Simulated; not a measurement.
# MoH₄O₅: a spread of methods and bases, part 2 of 2

Gaussian basis; the settings change from run to run.

## Step 7: wB97X-V/def2-mTZVPP

This run has coordinates scaled by 1.12, the search for lower states set to off.

The input, in.yaml:

```yaml
crystal:
  periodic: [false, false, false]
  atoms:
    - {symbol: O, position_ang: [0.195769, -0.486295, 2.320267]}
    - {symbol: Mo, position_ang: [0.041141, -0.118853, 0.504676]}
    - {symbol: O, position_ang: [1.597661, -1.323207, -0.242810]}
    - {symbol: O, position_ang: [-1.333631, -1.380363, -0.542032]}
    - {symbol: O, position_ang: [-1.554022, 1.253792, 0.548241]}
    - {symbol: O, position_ang: [1.273991, 1.489250, -0.200725]}
    - {symbol: H, position_ang: [1.994054, -1.202167, -1.236724]}
    - {symbol: H, position_ang: [-0.953389, -2.351412, -0.809459]}
    - {symbol: H, position_ang: [-2.061273, 1.587028, -0.341259]}
    - {symbol: H, position_ang: [0.892883, 2.475107, 0.003185]}
basis:
  gaussian: {orbitals: def2-mTZVPP}
hamiltonian: {xc: {name: wB97X-V}}
scf: {lower_state_search: off}
output: {forces: true}
```

Launch:

```
dft run in.yaml --threads 4 --pin off --events-out ev --progress --plain --max-ram 11315MiB
```

Log (excerpt; [...] marks lines left out):

```text
Functional definition: wB97X-V
  name "wB97X-V"
  cite "Mardirossian & Head-Gordon, Phys. Chem. Chem. Phys. 16, 9904 (2014) doi:10.1039/C3CP54374A"
  cite "Becke, J. Chem. Phys. 107, 8554 (1997) doi:10.1063/1.475007"
  cite "Vydrov & Van Voorhis, J. Chem. Phys. 133, 244103 (2010) doi:10.1063/1.3521275"
[...]
      + integral(e_c_pw_opposite_spin*poly(b97_u_opposite, cos0, cos1)) + vv10(b, c)
[...]
1338 factors; their error is unknown
434 factors; integrals over basis functions are off by at most 1.1e-5 eV
[...]
mean field -12155.18258281 eV, -446.6947208396 hartree, gradient 7.1e-6 eV, S^2 0.000000; 0 other end points of the search recorded, 0 dependent functions left out
[...]
reference -12155.18257946 eV, -446.6947207164 hartree; 29, 29 occupied and 144, 144 virtual orbitals, 1338 factors
Total energy: -12155.18257946 eV, -446.6947207164 hartree
[...]
Atom 1 at     0.041141    -0.118853     0.504676 Å, force     0.263724    -0.529113     2.750975 eV/Å
Atom 2 at     1.597661    -1.323207    -0.242810 Å, force    -1.267923     2.442283    -1.941501 eV/Å
Atom 3 at    -1.333631    -1.380363    -0.542032 Å, force     3.377710    -1.288232     0.738421 eV/Å
Atom 4 at    -1.554022     1.253792     0.548241 Å, force     0.978005    -1.261419    -2.927594 eV/Å
Atom 5 at     1.273991     1.489250    -0.200725 Å, force    -3.128939     0.829193     1.758910 eV/Å
Atom 6 at     1.994054    -1.202167    -1.236724 Å, force    -1.810733    -0.135365     3.675644 eV/Å
Atom 7 at    -0.953389    -2.351412    -0.809459 Å, force    -1.053975     3.742900     1.154213 eV/Å
Atom 8 at    -2.061273     1.587028    -0.341259 Å, force     2.214480    -1.500003     3.109703 eV/Å
Atom 9 at     0.892883     2.475107     0.003185 Å, force     1.085595    -3.860541    -0.601610 eV/Å
Dipole moment:    -0.054853     0.150680    -0.682860 e Å
Checks for a lower state left out: stability, starts, cluster_reference, orbital_swaps, neighbouring_geometries, increment
```

Run time: 2.4 s. Hardware: 4 threads of AMD EPYC 9R45, shared host; peak memory 0.54 GiB.

Largest force 7.901 eV/Å, dipole 3.37 D.

## Step 8: r2SCAN50/x2c-TZVPPall

Set apart from the defaults: a grid of angular degree 23, high accuracy, the search for lower states set to off.

The input, in.yaml:

```yaml
crystal:
  periodic: [false, false, false]
  atoms:
    - {symbol: O, position_ang: [0.174794, -0.434192, 2.071667]}
    - {symbol: Mo, position_ang: [0.036733, -0.106119, 0.450603]}
    - {symbol: O, position_ang: [1.426483, -1.181435, -0.216795]}
    - {symbol: O, position_ang: [-1.190742, -1.232467, -0.483957]}
    - {symbol: O, position_ang: [-1.387519, 1.119457, 0.489501]}
    - {symbol: O, position_ang: [1.137492, 1.329687, -0.179219]}
    - {symbol: H, position_ang: [1.780405, -1.073363, -1.104218]}
    - {symbol: H, position_ang: [-0.851240, -2.099475, -0.722731]}
    - {symbol: H, position_ang: [-1.840422, 1.416989, -0.304695]}
    - {symbol: H, position_ang: [0.797217, 2.209917, 0.002844]}
basis:
  gaussian: {orbitals: x2c-TZVPPall, final_grid: {core_spheres: 8, valence_spheres: 7, degree: 23}}
hamiltonian: {xc: {name: r2SCAN50}}
accuracy: high
scf: {lower_state_search: off}
output: {forces: true}
```

Launched as before.

Log (excerpt; [...] marks lines left out):

```text
Functional definition: r2SCAN50
  name "r2SCAN50"
  cite "Bursch, Neugebauer, Ehlert & Grimme, J. Chem. Phys. 156, 134105 (2022) doi:10.1063/5.0086040"
  cite "Furness, Kaplan, Ning, Perdew & Sun, J. Phys. Chem. Lett. 11, 8208 (2020) doi:10.1021/acs.jpclett.0c02405"
  cite "Furness, Kaplan, Ning, Perdew & Sun, J. Phys. Chem. Lett. 11, 9248 (2020) doi:10.1021/acs.jpclett.0c03077"
  parent r2scan
[...]
5109 factors; integrals over basis functions are off by at most 3.6e-8 eV
[...]
mean field -120471.05133216 eV, -4427.2294782453 hartree, gradient 5.6e-8 eV, S^2 0.000000; 0 other end points of the search recorded, 0 dependent functions left out
[...]
reference -120471.05133354 eV, -4427.2294782960 hartree; 43, 43 occupied and 247, 247 virtual orbitals, 5109 factors
Total energy: -120471.05133354 eV, -4427.2294782960 hartree
Relativity: scalar
[...]
Atom 1 at     0.036733    -0.106119     0.450603 Å, force     0.111339    -0.239880     1.175851 eV/Å
Atom 2 at     1.426483    -1.181435    -0.216795 Å, force    -0.281803     0.451473    -0.459000 eV/Å
Atom 3 at    -1.190742    -1.232467    -0.483957 Å, force     0.681241    -0.220360     0.162925 eV/Å
Atom 4 at    -1.387519     1.119457     0.489501 Å, force     0.206264    -0.189360    -0.638352 eV/Å
Atom 5 at     1.137492     1.329687    -0.179219 Å, force    -0.634294     0.130360     0.355606 eV/Å
Atom 6 at     1.780405    -1.073363    -1.104218 Å, force    -0.256951    -0.060338     0.669919 eV/Å
Atom 7 at    -0.851240    -2.099475    -0.722731 Å, force    -0.217829     0.652157     0.178080 eV/Å
Atom 8 at    -1.840422     1.416989    -0.304695 Å, force     0.334119    -0.244841     0.591190 eV/Å
Atom 9 at     0.797217     2.209917     0.002844 Å, force     0.220800    -0.664526    -0.133483 eV/Å
Dipole moment:    -0.057611     0.155078    -0.707975 e Å
Checks for a lower state left out: stability, starts, cluster_reference, orbital_swaps, neighbouring_geometries, increment
```

Wall time 11 s (4 threads of AMD EPYC 9R45, shared host); peak memory 2.5 GiB.

Largest force 1.948 eV/Å, dipole 3.49 D.

## Step 9: HF/def2-SVPD

This run has charge +1, multiplicity 2, restricted open-shell orbitals, a grid of angular degree 11.

in.yaml, as its differences from that of step 8:

```diff
@@ -14,6 +14,6 @@
 basis:
-  gaussian: {orbitals: x2c-TZVPPall, final_grid: {core_spheres: 8, valence_spheres: 7, degree: 23}}
-hamiltonian: {xc: {name: r2SCAN50}}
-accuracy: high
-scf: {lower_state_search: off}
+  gaussian: {orbitals: def2-SVPD, final_grid: {core_spheres: 5, valence_spheres: 4, degree: 11}}
+total_charge: 1
+magnetization: {spin_polarized: false, initial_magnetization: 1}
+hamiltonian: {xc: {name: HF}}
 output: {forces: true}
```

Same command.

Log (excerpt; [...] marks lines left out):

```text
Functional definition: HF
  name "HF"
  cite "Fock, Z. Phys. 61, 126 (1930) doi:10.1007/BF01340294"
  parent pbe
[...]
1748 factors; integrals over basis functions are off by at most 1.1e-3 eV
[...]
mean field -12069.56751662 eV, -443.5484251891 hartree, gradient 1.6e-5 eV, S^2 0.750000; 3 other end points of the search recorded, 0 dependent functions left out
[...]
reference -12069.56751662 eV, -443.5484251891 hartree; 29, 28 occupied and 152, 153 virtual orbitals, 1748 factors
Total energy: -12069.56751662 eV, -443.5484251891 hartree
Atom 0 at     0.174794    -0.434192     2.071667 Å, force    -0.179107     1.047590    -4.251771 eV/Å
Atom 1 at     0.036733    -0.106119     0.450603 Å, force    -4.861864    -7.965413     5.566632 eV/Å
Atom 2 at     1.426483    -1.181435    -0.216795 Å, force    -0.554957     1.837825    -0.486972 eV/Å
Atom 3 at    -1.190742    -1.232467    -0.483957 Å, force     1.635962     0.470487     0.812846 eV/Å
Atom 4 at    -1.387519     1.119457     0.489501 Å, force     1.707965     0.080806    -1.355776 eV/Å
Atom 5 at     1.137492     1.329687    -0.179219 Å, force     2.508578     3.942272    -1.773484 eV/Å
Atom 6 at     1.780405    -1.073363    -1.104218 Å, force     0.031985    -0.571040     0.539289 eV/Å
Atom 7 at    -0.851240    -2.099475    -0.722731 Å, force    -0.430396     0.453956     0.071334 eV/Å
Atom 8 at    -1.840422     1.416989    -0.304695 Å, force    -0.225929    -0.136756     0.668421 eV/Å
Atom 9 at     0.797217     2.209917     0.002844 Å, force     0.367763     0.840273     0.209483 eV/Å
Dipole moment:     0.505750     0.967013    -0.966888 e Å
```

Wall time 6 s (4 threads of AMD EPYC 9R45, shared host); peak memory 0.65 GiB.

Largest force 10.866 eV/Å.

## Step 10: RPA/def2-TZVP

Options: charge +1, multiplicity 2, restricted open-shell orbitals, finite nuclei, a point charge of 2.00 e beside it.

in.yaml, as its differences from that of step 9:

```diff
@@ -14,6 +14,6 @@
 basis:
-  gaussian: {orbitals: def2-SVPD, final_grid: {core_spheres: 5, valence_spheres: 4, degree: 11}}
+  gaussian: {orbitals: def2-TZVP, nuclear_model: gaussian, point_charges: [{charge: 2.00, position_ang: [4.412, 0.837, -0.468]}]}
 total_charge: 1
 magnetization: {spin_polarized: false, initial_magnetization: 1}
-hamiltonian: {xc: {name: HF}}
-output: {forces: true}
+hamiltonian: {xc: {name: PBE0}}
+correlation: {method: rpa}
```

Same command.

Log (excerpt; [...] marks lines left out):

```text
Functional definition: PBE0
  name "PBE0"
  cite "Adamo & Barone, J. Chem. Phys. 110, 6158 (1999) doi:10.1063/1.478522"
  cite "Perdew, Burke & Ernzerhof, Phys. Rev. Lett. 77, 3865 (1996) doi:10.1103/PhysRevLett.77.3865"
  parent pbe
[...]
1574 factors; integrals over basis functions are off by at most 1.3e-3 eV
[...]
mean field -12138.06501004 eV, -446.0656616429 hartree, gradient 5.4e-6 eV, S^2 0.750000; 6 other end points of the search recorded, 0 dependent functions left out
[...]
unrestricted determinant -12078.31649931 eV, -443.8699443726 hartree, S^2 1.8590
5 core orbitals not correlated: weight in the atoms' cores, before any rotation towards them, 1.000 or more for the frozen orbitals, at most 0.000 for the correlated occupied ones
reference -12075.59990421 eV, -443.7701113441 hartree; 24, 23 occupied and 190, 191 virtual orbitals, 1574 factors
Total energy: -12137.39834999 eV, -446.0411623382 hartree
```

It took 26 s on 4 threads of AMD EPYC 9R45, shared host; peak memory 0.87 GiB.

## Step 11: All runs side by side

| level | charge | multiplicity | geometry | functions | energy (eV) | time |
| --- | --- | --- | --- | --- | --- | --- |
| r2SCAN50/STO-3G | 0 | 1 | relaxed | 56 | -117315.516 | 0.85 s |
| PBEsol/ANO-RCC-VTZP | 1 | 2 | relaxed | 274 | -120355.334 | 21 s |
| LC-wPBE/def2-mTZVP | 0 | 1 | relaxed | 165 | -12157.697 | 3.1 s |
| wB97/ANO-RCC-VTZP | 0 | 1 | shaken | 274 | -120475.696 | 2.6 min |
| RPBE/def2-mTZVPP | 1 | 2 | shaken | 173 | -12147.851 | 5.5 s |
| wB97X-V/def2-mTZVPP | 0 | 1 | scaled | 173 | -12155.183 | 2.4 s |
| r2SCAN50/x2c-TZVPPall | 0 | 1 | relaxed | 290 | -120471.051 | 11 s |
| HF/def2-SVPD | 1 | 2 | relaxed | 181 | -12069.568 | 6 s |
| RPA/def2-TZVP | 1 | 2 | relaxed, point charge | 219 | -12137.398 | 26 s |

## Step 12: What came out

This closing draws on all 2 parts.

| quantity | value |
| --- | --- |
| runs | 9 |
| quickest | r2SCAN50/STO-3G, 0.85 s |
| slowest | wB97/ANO-RCC-VTZP, 2.6 min |
| spread of total energies, same state and geometry | 108313.4 eV |
| dipole, same state and geometry | 2.55 to 3.49 D |

In words: wB97/ANO-RCC-VTZP took 181 times as long as r2SCAN50/STO-3G. The jobs differ in tasks and options as well as level. The totals spread over 108313 eV; they can't be compared across methods or bases. Some of these runs are scalar-relativistic and others not, which shifts the totals of all-electron atoms past neon by several eV an atom and more; core potentials, where a basis has them, take the core out of the total altogether. At the PBE0-D4/def2-TZVP geometry and in the same state, the sound runs without point charges leave forces up to 3.58 eV/Å (r2SCAN50/STO-3G), against 39.8 eV/Å where the atoms were moved.
